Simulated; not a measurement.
# C₂H₅ClOSi: single points with varied inputs, part 2 of 2

Gaussian basis; the settings change from run to run. The steps go on from the part before.

### Step 7. B3LYP/def2-TZVPP

This run has D4 dispersion, the search for lower states set to off.

in.yaml reads:

```yaml
crystal:
  periodic: [false, false, false]
  atoms:
    - {symbol: O, position_ang: [-0.507337, 0.656016, 1.608924]}
    - {symbol: C, position_ang: [0.297868, 0.277498, 0.568554]}
    - {symbol: Cl, position_ang: [2.044532, 0.303677, 0.974029]}
    - {symbol: C, position_ang: [-0.102562, -0.963570, -0.236034]}
    - {symbol: Si, position_ang: [-0.172585, 0.635874, -1.192935]}
    - {symbol: H, position_ang: [-0.496636, -0.043596, 2.275495]}
    - {symbol: H, position_ang: [-1.051638, -1.396394, 0.070939]}
    - {symbol: H, position_ang: [0.671925, -1.696306, -0.433523]}
    - {symbol: H, position_ang: [-1.497744, 1.223948, -1.474714]}
    - {symbol: H, position_ang: [0.897479, 0.951653, -2.157734]}
basis:
  gaussian: {orbitals: def2-TZVPP}
hamiltonian: {xc: {name: B3LYP}, dispersion: d4}
scf: {lower_state_search: off}
output: {forces: true}
```

Run with:

```console
$ dft run in.yaml --threads 4 --pin off --events-out ev --progress --plain --max-ram 10444MiB
```

The log of the run, shortened:

```text
Functional definition: B3LYP
  name "B3LYP"
  cite "Stephens, Devlin, Chabalowski & Frisch, J. Phys. Chem. 98, 11623 (1994) doi:10.1021/j100096a001"
  cite "Becke, Phys. Rev. A 38, 3098 (1988) doi:10.1103/PhysRevA.38.3098"
  cite "Lee, Yang & Parr, Phys. Rev. B 37, 785 (1988) doi:10.1103/PhysRevB.37.785"
  cite "Vosko, Wilk & Nusair, Can. J. Phys. 58, 1200 (1980) doi:10.1139/p80-159"
[...]
1410 factors; their error is unknown
[...]
mean field -24604.71659215 eV, -904.2066570857 hartree, gradient 7.8e-6 eV, S^2 0.000000; 0 other end points of the search recorded, 0 dependent functions left out
[...]
reference -24604.71686067 eV, -904.2066669535 hartree; 28, 28 occupied and 219, 219 virtual orbitals, 1410 factors
Total energy: -24605.11922803 eV, -904.2214536812 hartree
Atom 0 at    -0.507337     0.656016     1.608924 Å, force    -0.188415     0.064033     0.254125 eV/Å
Atom 1 at     0.297868     0.277498     0.568554 Å, force    -0.074281     0.033666    -0.276966 eV/Å
Atom 2 at     2.044532     0.303677     0.974029 Å, force     0.419713     0.018803     0.125646 eV/Å
Atom 3 at    -0.102562    -0.963570    -0.236034 Å, force    -0.076952    -0.269838    -0.050634 eV/Å
Atom 4 at    -0.172585     0.635874    -1.192935 Å, force    -0.051574     0.153651    -0.195156 eV/Å
Atom 5 at    -0.496636    -0.043596     2.275495 Å, force    -0.044240     0.006865     0.067469 eV/Å
Atom 6 at    -1.051638    -1.396394     0.070939 Å, force     0.074545     0.003425    -0.014482 eV/Å
Atom 7 at     0.671925    -1.696306    -0.433523 Å, force    -0.068161     0.037153     0.021604 eV/Å
Atom 8 at    -1.497744     1.223948    -1.474714 Å, force     0.091966    -0.033304     0.009206 eV/Å
Atom 9 at     0.897479     0.951653    -2.157734 Å, force    -0.082603    -0.014453     0.059188 eV/Å
Dipole moment:    -0.288535    -0.276181    -0.178164 e Å
Checks for a lower state left out: stability, starts, cluster_reference, orbital_swaps, neighbouring_geometries, increment
```

It took 3.5 s on 4 threads of Arm Neoverse V1, shared host; peak memory 0.71 GiB.

Largest force 0.439 eV/Å, dipole 2.10 D.

### Step 8. r2SCAN/pcseg-2

Options: charge +1, multiplicity 2, atoms shaken by 0.03 Å, relativity set to scalar.

in.yaml reads:

```yaml
crystal:
  periodic: [false, false, false]
  atoms:
    - {symbol: O, position_ang: [-0.527624, 0.641575, 1.584220]}
    - {symbol: C, position_ang: [0.234223, 0.314948, 0.592488]}
    - {symbol: Cl, position_ang: [2.095681, 0.304511, 1.005816]}
    - {symbol: C, position_ang: [-0.073142, -0.990014, -0.266490]}
    - {symbol: Si, position_ang: [-0.158731, 0.604215, -1.175190]}
    - {symbol: H, position_ang: [-0.521783, -0.018937, 2.296232]}
    - {symbol: H, position_ang: [-1.021422, -1.371794, 0.067329]}
    - {symbol: H, position_ang: [0.659802, -1.726710, -0.445025]}
    - {symbol: H, position_ang: [-1.541268, 1.251567, -1.480716]}
    - {symbol: H, position_ang: [0.865406, 0.956119, -2.161642]}
basis:
  gaussian: {orbitals: pcseg-2}
total_charge: 1
magnetization: {spin_polarized: true, initial_magnetization: 1}
hamiltonian: {xc: {name: r2SCAN}, pseudopotentials: {relativity: scalar}}
output: {forces: true}
```

Same command.

The log of the run, shortened:

```text
Functional definition: r2SCAN
  name "r2SCAN"
  cite "Furness, Kaplan, Ning, Perdew & Sun, J. Phys. Chem. Lett. 11, 8208 (2020) doi:10.1021/acs.jpclett.0c02405"
  cite "Furness, Kaplan, Ning, Perdew & Sun, J. Phys. Chem. Lett. 11, 9248 (2020) doi:10.1021/acs.jpclett.0c03077"
  parent r2scan
[...]
1262 factors; their error is unknown
[...]
mean field -24642.31459090 eV, -905.5883580547 hartree, gradient 2.1e-5 eV, S^2 0.753530; 5 other end points of the search recorded, 0 dependent functions left out
[...]
reference -24642.31460855 eV, -905.5883587033 hartree; 28, 27 occupied and 200, 201 virtual orbitals, 1262 factors
Total energy: -24642.31460855 eV, -905.5883587033 hartree
Relativity: scalar
Atom 0 at    -0.527624     0.641575     1.584220 Å, force    -0.553788     0.343203     0.134240 eV/Å
Atom 1 at     0.234223     0.314948     0.592488 Å, force     3.207954    -1.731496     3.196066 eV/Å
Atom 2 at     2.095681     0.304511     1.005816 Å, force    -1.627082     0.408600    -0.617339 eV/Å
Atom 3 at    -0.073142    -0.990014    -0.266490 Å, force    -1.321481     1.493202    -0.732246 eV/Å
Atom 4 at    -0.158731     0.604215    -1.175190 Å, force    -1.784873     0.232959    -3.522834 eV/Å
Atom 5 at    -0.521783    -0.018937     2.296232 Å, force    -0.054044     0.124460     0.253568 eV/Å
Atom 6 at    -1.021422    -1.371794     0.067329 Å, force    -0.427867    -0.079206     0.202190 eV/Å
Atom 7 at     0.659802    -1.726710    -0.445025 Å, force     1.147459    -0.383205     0.074430 eV/Å
Atom 8 at    -1.541268     1.251567    -1.480716 Å, force     1.110301    -0.474817     0.710405 eV/Å
Atom 9 at     0.865406     0.956119    -2.161642 Å, force     0.303421     0.066300     0.301521 eV/Å
Dipole moment:    -0.444299    -0.295636    -0.177549 e Å
```

It took 15 s on 4 threads of Arm Neoverse V1, shared host; peak memory 0.49 GiB.

Largest force 4.848 eV/Å, ⟨S²⟩ 0.754.

### Step 9. RPBE/cc-pVTZ

Set apart from the defaults: finite nuclei.

in.yaml reads:

```yaml
crystal:
  periodic: [false, false, false]
  atoms:
    - {symbol: O, position_ang: [-0.507337, 0.656016, 1.608924]}
    - {symbol: C, position_ang: [0.297868, 0.277498, 0.568554]}
    - {symbol: Cl, position_ang: [2.044532, 0.303677, 0.974029]}
    - {symbol: C, position_ang: [-0.102562, -0.963570, -0.236034]}
    - {symbol: Si, position_ang: [-0.172585, 0.635874, -1.192935]}
    - {symbol: H, position_ang: [-0.496636, -0.043596, 2.275495]}
    - {symbol: H, position_ang: [-1.051638, -1.396394, 0.070939]}
    - {symbol: H, position_ang: [0.671925, -1.696306, -0.433523]}
    - {symbol: H, position_ang: [-1.497744, 1.223948, -1.474714]}
    - {symbol: H, position_ang: [0.897479, 0.951653, -2.157734]}
basis:
  gaussian: {orbitals: cc-pVTZ, nuclear_model: gaussian}
hamiltonian: {xc: {name: RPBE}}
output: {forces: true}
```

The command is unchanged.

The log of the run, shortened:

```text
Functional definition: RPBE
  name "RPBE"
  cite "Hammer, Hansen & Nørskov, Phys. Rev. B 59, 7413 (1999) doi:10.1103/PhysRevB.59.7413"
  cite "Perdew, Burke & Ernzerhof, Phys. Rev. Lett. 77, 3865 (1996) doi:10.1103/PhysRevLett.77.3865"
[...]
1343 factors; their error is unknown
[...]
mean field -24601.74984693 eV, -904.0976312097 hartree, gradient 3.3e-5 eV, S^2 0.000000; 0 other end points of the search recorded, 0 dependent functions left out
[...]
reference -24601.74988703 eV, -904.0976326834 hartree; 28, 28 occupied and 200, 200 virtual orbitals, 1343 factors
Total energy: -24601.74988703 eV, -904.0976326834 hartree
Atom 0 at    -0.507337     0.656016     1.608924 Å, force    -0.565270     0.715455     0.283808 eV/Å
Atom 1 at     0.297868     0.277498     0.568554 Å, force    -0.017722    -0.094887     0.010378 eV/Å
Atom 2 at     2.044532     0.303677     0.974029 Å, force     0.871596     0.034588     0.190535 eV/Å
Atom 3 at    -0.102562    -0.963570    -0.236034 Å, force    -0.037050    -0.495576    -0.014404 eV/Å
Atom 4 at    -0.172585     0.635874    -1.192935 Å, force    -0.127536     0.372712    -0.538875 eV/Å
Atom 5 at    -0.496636    -0.043596     2.275495 Å, force     0.004173    -0.397841     0.353410 eV/Å
Atom 6 at    -1.051638    -1.396394     0.070939 Å, force    -0.207963    -0.114990     0.055178 eV/Å
Atom 7 at     0.671925    -1.696306    -0.433523 Å, force     0.147155    -0.187110    -0.075617 eV/Å
Atom 8 at    -1.497744     1.223948    -1.474714 Å, force    -0.246451     0.107013    -0.073825 eV/Å
Atom 9 at     0.897479     0.951653    -2.157734 Å, force     0.179067     0.060637    -0.190588 eV/Å
Dipole moment:    -0.295582    -0.276528    -0.117263 e Å
```

Run time: 2.3 s. Hardware: 4 threads of Arm Neoverse V1, shared host; peak memory 0.3 GiB.

Largest force 0.955 eV/Å, dipole 2.02 D.

### Step 10. SPW92/def2-TZVPD

This run has coordinates scaled by 1.05, finite nuclei, high accuracy.

in.yaml reads:

```yaml
crystal:
  periodic: [false, false, false]
  atoms:
    - {symbol: O, position_ang: [-0.532704, 0.688817, 1.689371]}
    - {symbol: C, position_ang: [0.312761, 0.291373, 0.596981]}
    - {symbol: Cl, position_ang: [2.146758, 0.318860, 1.022730]}
    - {symbol: C, position_ang: [-0.107690, -1.011748, -0.247836]}
    - {symbol: Si, position_ang: [-0.181214, 0.667668, -1.252582]}
    - {symbol: H, position_ang: [-0.521468, -0.045775, 2.389270]}
    - {symbol: H, position_ang: [-1.104220, -1.466214, 0.074486]}
    - {symbol: H, position_ang: [0.705521, -1.781121, -0.455199]}
    - {symbol: H, position_ang: [-1.572631, 1.285146, -1.548449]}
    - {symbol: H, position_ang: [0.942353, 0.999236, -2.265620]}
basis:
  gaussian: {orbitals: def2-TZVPD, nuclear_model: gaussian}
hamiltonian: {xc: {name: SPW92}}
accuracy: high
output: {forces: true}
```

The command is unchanged.

The log of the run, shortened:

```text
Functional definition: SPW92
  name "SPW92"
  cite "Dirac, Proc. Camb. Phil. Soc. 26, 376 (1930) doi:10.1017/S0305004100016108"
  cite "Slater, Phys. Rev. 81, 385 (1951) doi:10.1103/PhysRev.81.385"
  cite "Perdew & Wang, Phys. Rev. B 45, 13244 (1992) doi:10.1103/PhysRevB.45.13244"
[...]
4125 factors; integrals over basis functions are off by at most 4.1e-9 eV
[...]
mean field -24496.78813016 eV, -900.2403592640 hartree, gradient 5.4e-8 eV, S^2 0.000000; 0 other end points of the search recorded, 0 dependent functions left out
[...]
reference -24496.78813572 eV, -900.2403594682 hartree; 28, 28 occupied and 220, 220 virtual orbitals, 4125 factors
Total energy: -24496.78813572 eV, -900.2403594682 hartree
Atom 0 at    -0.532704     0.688817     1.689371 Å, force     1.534499    -1.559127    -1.091573 eV/Å
Atom 1 at     0.312761     0.291373     0.596981 Å, force    -0.989563    -0.548825     0.110960 eV/Å
Atom 2 at     2.146758     0.318860     1.022730 Å, force    -1.551074    -0.062144    -0.367359 eV/Å
Atom 3 at    -0.107690    -1.011748    -0.247836 Å, force     0.260084     1.068959     0.517581 eV/Å
Atom 4 at    -0.181214     0.667668    -1.252582 Å, force     0.229679    -0.678681     1.128155 eV/Å
Atom 5 at    -0.521468    -0.045775     2.389270 Å, force     0.089312     0.903541    -1.066738 eV/Å
Atom 6 at    -1.104220    -1.466214     0.074486 Å, force     1.095567     0.572882    -0.333113 eV/Å
Atom 7 at     0.705521    -1.781121    -0.455199 Å, force    -0.849989     0.924106     0.226116 eV/Å
Atom 8 at    -1.572631     1.285146    -1.548449 Å, force     0.857105    -0.396640     0.209921 eV/Å
Atom 9 at     0.942353     0.999236    -2.265620 Å, force    -0.675621    -0.224069     0.666047 eV/Å
Dipole moment:    -0.332859    -0.293282    -0.218969 e Å
```

Run time: 15 s. Hardware: 4 threads of Arm Neoverse V1, shared host; peak memory 1.6 GiB.

Largest force 2.445 eV/Å, dipole 2.38 D.

### Step 11. All runs side by side

```csv
level,charge,multiplicity,geometry,functions,energy (eV),time
RPA/aug-cc-pVTZ,0,1,relaxed,353,-24573.128,12 s
CAM-B3LYP/aug-pcseg-2,0,1,relaxed,353,-24602.850,8 s
rPW86-PBE/def2-TZVP,0,1,scaled,197,-24628.412,3.6 s
SVWN5/STO-3G,0,1,relaxed,38,-24210.686,0.3 s
B97M-V/6-31G*,0,1,relaxed,93,-24594.417,4.4 s
B3LYP/def2-TZVPP,0,1,relaxed,247,-24605.119,3.5 s
r2SCAN/pcseg-2,1,2,shaken,228,-24642.315,15 s
RPBE/cc-pVTZ,0,1,relaxed,228,-24601.750,2.3 s
SPW92/def2-TZVPD,0,1,scaled,248,-24496.788,15 s
```

### Step 12. Results

This closing draws on all 2 parts.

| quantity | value |
| --- | --- |
| runs | 9 |
| quickest | SVWN5/STO-3G, 0.3 s |
| slowest | r2SCAN/pcseg-2, 15 s |
| spread of total energies, same state and geometry | 394.4 eV |
| dipole, same state and geometry | 2.02 to 2.73 D |

What this shows: Run time spans a factor of 50, from SVWN5/STO-3G to r2SCAN/pcseg-2. The jobs differ in tasks and options as well as level. The totals spread over 394 eV; they can't be compared across methods or bases. At the PBE0-D4/def2-TZVP geometry and in the same state, the sound runs without point charges leave forces up to 4.18 eV/Å (SVWN5/STO-3G), against 7.8 eV/Å where the atoms were moved. At that geometry and state the dipole changes by 35 % between the lowest and highest value.
